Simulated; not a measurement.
# C₆H₁₁AlO₃: one molecule under many settings, part 2 of 2

Gaussian basis; the settings change from run to run.

## Step 8: SPW92/def2-TZVPD

Set apart from the defaults: high accuracy.

Input file in.yaml:

```yaml
crystal:
  periodic: [false, false, false]
  atoms:
    - {symbol: C, position_ang: [1.807500, 1.608970, 1.703410]}
    - {symbol: C, position_ang: [0.880992, 0.869947, 0.797297]}
    - {symbol: C, position_ang: [-0.486127, 1.150623, 0.801572]}
    - {symbol: C, position_ang: [-1.398997, 0.484018, -0.017055]}
    - {symbol: C, position_ang: [-2.851329, 0.820456, 0.039344]}
    - {symbol: O, position_ang: [-1.076228, -0.428725, -0.842321]}
    - {symbol: Al, position_ang: [0.606507, -1.071779, -1.204322]}
    - {symbol: C, position_ang: [0.762568, -2.953997, -0.749364]}
    - {symbol: O, position_ang: [1.090352, -0.611543, -2.777112]}
    - {symbol: O, position_ang: [1.422564, -0.005750, 0.050154]}
    - {symbol: H, position_ang: [2.329413, 0.890616, 2.340238]}
    - {symbol: H, position_ang: [1.290487, 2.339479, 2.322690]}
    - {symbol: H, position_ang: [2.568686, 2.110978, 1.101111]}
    - {symbol: H, position_ang: [-0.855020, 1.911162, 1.473961]}
    - {symbol: H, position_ang: [-3.415497, -0.081857, 0.287346]}
    - {symbol: H, position_ang: [-3.070626, 1.600781, 0.765606]}
    - {symbol: H, position_ang: [-3.181371, 1.138637, -0.952637]}
    - {symbol: H, position_ang: [0.163776, -3.578214, -1.419611]}
    - {symbol: H, position_ang: [0.430846, -3.162586, 0.272538]}
    - {symbol: H, position_ang: [1.797020, -3.300958, -0.832817]}
    - {symbol: H, position_ang: [1.059982, 0.280443, -3.113029]}
basis:
  gaussian: {orbitals: def2-TZVPD}
hamiltonian: {xc: {name: SPW92}}
accuracy: high
output: {forces: true}
```

On the command line:

```sh
$ dft run in.yaml --threads 4 --pin off --events-out ev --progress --plain --max-ram 41984MiB --backend cuda --devices 0, --max-vram 37GiB
```

Output:

```text
Functional definition: SPW92
  name "SPW92"
  cite "Dirac, Proc. Camb. Phil. Soc. 26, 376 (1930) doi:10.1017/S0305004100016108"
  cite "Slater, Phys. Rev. 81, 385 (1951) doi:10.1103/PhysRev.81.385"
  cite "Perdew & Wang, Phys. Rev. B 45, 13244 (1992) doi:10.1103/PhysRevB.45.13244"
  exchange = slater_x
  correlation = pw_c
8012 factors; integrals over basis functions are off by at most 3.6e-8 eV
mean field evaluation 1: about -18982.0022 eV, gradient 1.3e2 eV
mean field evaluation 2: about -18881.5731 eV, gradient 2.4e2 eV
mean field evaluation 4: about -19017.1592 eV, gradient 1.7e1 eV
mean field evaluation 8: about -19017.8357 eV, gradient 3.3e-1 eV
mean field evaluation 16: about -19017.8401 eV, gradient 5.8e-3 eV
mean field -19017.84014982 eV, -698.8927347507 hartree, gradient 3.6e-8 eV, S^2 0.000000; 0 other end points of the search recorded, 0 dependent functions left out
the calculation of the forces begins
reference -19017.84015730 eV, -698.8927350257 hartree; 42, 42 occupied and 442, 442 virtual orbitals, 8012 factors
Total energy: -19017.84015730 eV, -698.8927350257 hartree
Atom 0 at     1.807500     1.608970     1.703410 Å, force    -0.428462    -0.282254    -0.362748 eV/Å
Atom 1 at     0.880992     0.869947     0.797297 Å, force     0.032251     0.309965     0.297275 eV/Å
Atom 2 at    -0.486127     1.150623     0.801572 Å, force     0.170702    -0.354902    -0.310309 eV/Å
Atom 3 at    -1.398997     0.484018    -0.017055 Å, force    -0.298119     0.254159     0.179672 eV/Å
Atom 4 at    -2.851329     0.820456     0.039344 Å, force     0.619655    -0.104920     0.011590 eV/Å
Atom 5 at    -1.076228    -0.428725    -0.842321 Å, force     0.185374    -0.188579    -0.152773 eV/Å
Atom 6 at     0.606507    -1.071779    -1.204322 Å, force    -0.013958    -0.110905     0.091160 eV/Å
Atom 7 at     0.762568    -2.953997    -0.749364 Å, force    -0.038924     0.454478    -0.106434 eV/Å
Atom 8 at     1.090352    -0.611543    -2.777112 Å, force    -0.028879    -0.646774     0.386380 eV/Å
Atom 9 at     1.422564    -0.005750     0.050154 Å, force     0.014356    -0.217464    -0.213612 eV/Å
Atom 10 at     2.329413     0.890616     2.340238 Å, force     0.170663    -0.211646     0.176902 eV/Å
Atom 11 at     1.290487     2.339479     2.322690 Å, force    -0.169843     0.219343     0.182901 eV/Å
Atom 12 at     2.568686     2.110978     1.101111 Å, force     0.238173     0.134261    -0.173267 eV/Å
Atom 13 at    -0.855020     1.911162     1.473961 Å, force    -0.135307     0.277599     0.247263 eV/Å
Atom 14 at    -3.415497    -0.081857     0.287346 Å, force    -0.171873    -0.269745     0.054260 eV/Å
Atom 15 at    -3.070626     1.600781     0.765606 Å, force    -0.053290     0.238968     0.224623 eV/Å
Atom 16 at    -3.181371     1.138637    -0.952637 Å, force    -0.106043     0.076283    -0.296137 eV/Å
Atom 17 at     0.163776    -3.578214    -1.419611 Å, force    -0.155571    -0.136594    -0.180477 eV/Å
Atom 18 at     0.430846    -3.162586     0.272538 Å, force    -0.086496    -0.024291     0.252294 eV/Å
Atom 19 at     1.797020    -3.300958    -0.832817 Å, force     0.265182    -0.065155    -0.029361 eV/Å
Atom 20 at     1.059982     0.280443    -3.113029 Å, force    -0.009591     0.648173    -0.279203 eV/Å
Dipole moment:    -0.399585     0.852970     0.715007 e Å
```

Run time: 10 s. Hardware: 1 × H100 (card shared with other runs) with 4 threads of AMD EPYC 7R13, shared host; peak host memory 2 GiB.

Largest force 0.754 eV/Å, dipole 5.68 D.

## Step 9: r2SCANh/pcseg-2

This run has charge -1, multiplicity 2, restricted open-shell orbitals.

Edit in.yaml of step 8 so:

```diff
@@ -25,5 +25,6 @@
 basis:
-  gaussian: {orbitals: def2-TZVPD}
-hamiltonian: {xc: {name: SPW92}}
-accuracy: high
+  gaussian: {orbitals: pcseg-2}
+total_charge: -1
+magnetization: {spin_polarized: false, initial_magnetization: 1}
+hamiltonian: {xc: {name: r2SCANh}}
 output: {forces: true}
```

Same command.

Output:

```text
Functional definition: r2SCANh
  name "r2SCANh"
  cite "Bursch, Neugebauer, Ehlert & Grimme, J. Chem. Phys. 156, 134105 (2022) doi:10.1063/5.0086040"
  cite "Furness, Kaplan, Ning, Perdew & Sun, J. Phys. Chem. Lett. 11, 8208 (2020) doi:10.1021/acs.jpclett.0c02405"
  cite "Furness, Kaplan, Ning, Perdew & Sun, J. Phys. Chem. Lett. 11, 9248 (2020) doi:10.1021/acs.jpclett.0c03077"
  parent r2scan
  parameter a = 0.1
  parameter k0 = 0.174
  parameter k1 = 0.065
  parameter a1 = 4.9479
  exchange = (1 - a)*r2scan_x(k0 = k0, k1 = k1, a1 = a1) + a*exact_x
  correlation = r2scan_c
2254 factors; their error is unknown
mean field evaluation 1: about -19121.0386 eV, gradient 1.0e2 eV
mean field evaluation 2: about -19099.0106 eV, gradient 1.4e2 eV
mean field evaluation 4: about -19141.6546 eV, gradient 6.0e0 eV
mean field evaluation 8: about -19141.7633 eV, gradient 3.6e-1 eV
mean field evaluation 16: about -19141.7145 eV, gradient 1.0e-2 eV
mean field evaluation 32: about -19140.8973 eV, gradient 1.2e1 eV
mean field -19141.71451750 eV, -703.4450337979 hartree, gradient 6.7e-5 eV, S^2 0.750000; 2 other end points of the search recorded, 0 dependent functions left out
the calculation of the forces begins
reference -19141.71454842 eV, -703.4450349343 hartree; 43, 42 occupied and 415, 416 virtual orbitals, 2254 factors
Total energy: -19141.71454842 eV, -703.4450349343 hartree
Atom 0 at     1.807500     1.608970     1.703410 Å, force    -0.024483    -0.183747    -0.189626 eV/Å
Atom 1 at     0.880992     0.869947     0.797297 Å, force    -1.596182     2.300750     1.913719 eV/Å
Atom 2 at    -0.486127     1.150623     0.801572 Å, force     0.126847    -0.288330    -0.219533 eV/Å
Atom 3 at    -1.398997     0.484018    -0.017055 Å, force    -0.691279     2.453344     2.238250 eV/Å
Atom 4 at    -2.851329     0.820456     0.039344 Å, force     0.189095    -0.147153    -0.113890 eV/Å
Atom 5 at    -1.076228    -0.428725    -0.842321 Å, force     1.153582    -2.715430    -2.423326 eV/Å
Atom 6 at     0.606507    -1.071779    -1.204322 Å, force    -0.836900     1.605048     1.581900 eV/Å
Atom 7 at     0.762568    -2.953997    -0.749364 Å, force     0.114746    -0.344263    -0.157829 eV/Å
Atom 8 at     1.090352    -0.611543    -2.777112 Å, force     0.277795    -0.090212    -0.734505 eV/Å
Atom 9 at     1.422564    -0.005750     0.050154 Å, force     1.450302    -2.665246    -2.316842 eV/Å
Atom 10 at     2.329413     0.890616     2.340238 Å, force     0.198881     0.019290     0.208747 eV/Å
Atom 11 at     1.290487     2.339479     2.322690 Å, force     0.013324     0.000936     0.003406 eV/Å
Atom 12 at     2.568686     2.110978     1.101111 Å, force     0.233645     0.167077     0.062166 eV/Å
Atom 13 at    -0.855020     1.911162     1.473961 Å, force    -0.019243     0.037469     0.036111 eV/Å
Atom 14 at    -3.415497    -0.081857     0.287346 Å, force    -0.279367    -0.061726     0.037803 eV/Å
Atom 15 at    -3.070626     1.600781     0.765606 Å, force    -0.012095    -0.003300    -0.005758 eV/Å
Atom 16 at    -3.181371     1.138637    -0.952637 Å, force    -0.258181     0.083922    -0.113445 eV/Å
Atom 17 at     0.163776    -3.578214    -1.419611 Å, force     0.020458    -0.051667     0.028303 eV/Å
Atom 18 at     0.430846    -3.162586     0.272538 Å, force     0.012747     0.098642    -0.082013 eV/Å
Atom 19 at     1.797020    -3.300958    -0.832817 Å, force    -0.017433    -0.057750     0.014503 eV/Å
Atom 20 at     1.059982     0.280443    -3.113029 Å, force    -0.056259    -0.157655     0.231860 eV/Å
Dipole moment:    -0.126314     0.342531     0.191843 e Å
```

Wall time 5.5 s (1 × H100 (card shared with other runs) with 4 threads of AMD EPYC 7R13, shared host).

Largest force 3.818 eV/Å.

## Step 10: revPBE/6-31++G**

Options: atoms shaken by 0.15 Å, D3(BJ) dispersion.

Input file in.yaml:

```yaml
crystal:
  periodic: [false, false, false]
  atoms:
    - {symbol: C, position_ang: [1.719441, 1.681021, 1.734588]}
    - {symbol: C, position_ang: [0.667890, 0.804733, 0.764910]}
    - {symbol: C, position_ang: [-0.436468, 1.270092, 0.771595]}
    - {symbol: C, position_ang: [-1.383769, 0.644838, 0.045706]}
    - {symbol: C, position_ang: [-2.828073, 0.626181, -0.033190]}
    - {symbol: O, position_ang: [-1.168701, -0.418042, -0.913269]}
    - {symbol: Al, position_ang: [0.991428, -1.125624, -1.089809]}
    - {symbol: C, position_ang: [0.741899, -2.952962, -0.566644]}
    - {symbol: O, position_ang: [1.092880, -0.736336, -2.648800]}
    - {symbol: O, position_ang: [1.415970, -0.132462, -0.172732]}
    - {symbol: H, position_ang: [2.451148, 1.033929, 2.313134]}
    - {symbol: H, position_ang: [1.563246, 2.717048, 2.465909]}
    - {symbol: H, position_ang: [2.518832, 2.068290, 0.963151]}
    - {symbol: H, position_ang: [-0.761841, 2.046691, 1.423811]}
    - {symbol: H, position_ang: [-3.246005, -0.073830, 0.217434]}
    - {symbol: H, position_ang: [-2.767843, 1.567107, 0.776690]}
    - {symbol: H, position_ang: [-3.265174, 1.220579, -0.897870]}
    - {symbol: H, position_ang: [0.250144, -3.666947, -1.690334]}
    - {symbol: H, position_ang: [0.258659, -3.288311, 0.320994]}
    - {symbol: H, position_ang: [1.828885, -3.345366, -0.672512]}
    - {symbol: H, position_ang: [1.230825, 0.268897, -2.957719]}
basis:
  gaussian: {orbitals: "6-31++G**"}
hamiltonian: {xc: {name: revPBE}, dispersion: d3bj}
```

On the command line:

```sh
$ dft run in.yaml --threads 4 --pin off --events-out ev --progress --plain --max-ram 41984MiB --backend cpu
```

Output:

```text
Functional definition: revPBE
  name "revPBE"
  cite "Zhang & Yang, Phys. Rev. Lett. 80, 890 (1998) doi:10.1103/PhysRevLett.80.890"
  cite "Perdew, Burke & Ernzerhof, Phys. Rev. Lett. 77, 3865 (1996) doi:10.1103/PhysRevLett.77.3865"
  parameter kappa = 1.245
  parameter beta = 0.06672455060314922
  exchange = pbe_x(kappa = kappa, mu = beta*pi^2/3)
  correlation = pbe_c(beta = beta)
2525 factors; their error is unknown
mean field evaluation 1: about -19089.0139 eV, gradient 1.3e2 eV
mean field evaluation 2: about -18795.6130 eV, gradient 3.0e2 eV
mean field evaluation 4: about -19121.9553 eV, gradient 4.8e1 eV
mean field evaluation 8: about -19126.7775 eV, gradient 2.8e0 eV
mean field evaluation 16: about -19126.6130 eV, gradient 2.3e-2 eV
mean field -19126.61303066 eV, -702.8900643929 hartree, gradient 5.9e-5 eV, S^2 0.000000; 0 other end points of the search recorded, 0 dependent functions left out
reference -19126.61318776 eV, -702.8900701663 hartree; 42, 42 occupied and 218, 218 virtual orbitals, 2525 factors
Total energy: -19127.88252480 eV, -702.9367174419 hartree
```

Wall time 4.4 s (4 threads of AMD EPYC 7R13, shared host).

## Step 11: The runs in one table

```csv
level,charge,multiplicity,geometry,functions,energy (eV),time
HSE06/x2c-TZVPPall,-1,2,"relaxed, point charge",475,-19151.730,2.8 s
r2SCAN0/6-31G*,0,1,relaxed,176,-19134.450,6 s
B2GP-PLYP/def2-TZVPP,0,3,relaxed,475,-19129.929,4.6 s
PBE0-DH/def2-TZVPP,0,1,relaxed,475,-19131.783,3.6 s
r2SCANh/aug-cc-pVTZ,0,1,relaxed,717,-19141.519,6 s
revPBE/aug-cc-pVTZ,-1,2,"shaken, point charge",717,-19121.623,68 s
SPW92/def2-TZVPD,0,1,relaxed,484,-19017.840,10 s
r2SCANh/pcseg-2,-1,2,relaxed,458,-19141.715,5.5 s
revPBE/6-31++G**,0,1,shaken,260,-19127.883,4.4 s
```

## Step 12: Results

The summary covers parts 1 to 2.

| quantity | value |
| --- | --- |
| runs | 9 |
| quickest | HSE06/x2c-TZVPPall, 2.8 s |
| slowest | revPBE/aug-cc-pVTZ, 68 s |
| spread of total energies, same state and geometry | 123.7 eV |
| dipole, same state and geometry | 5.68 to 6.09 D |

What this shows: revPBE/aug-cc-pVTZ took 24 times as long as HSE06/x2c-TZVPPall. The jobs differ in tasks and options as well as level. The totals spread over 124 eV; they can't be compared across methods or bases. At the PBE0-D4/def2-TZVP geometry and in the same state, the sound runs without point charges leave forces up to 0.75 eV/Å (SPW92/def2-TZVPD). At that geometry and state the dipole changes by 7 % between the lowest and highest value.
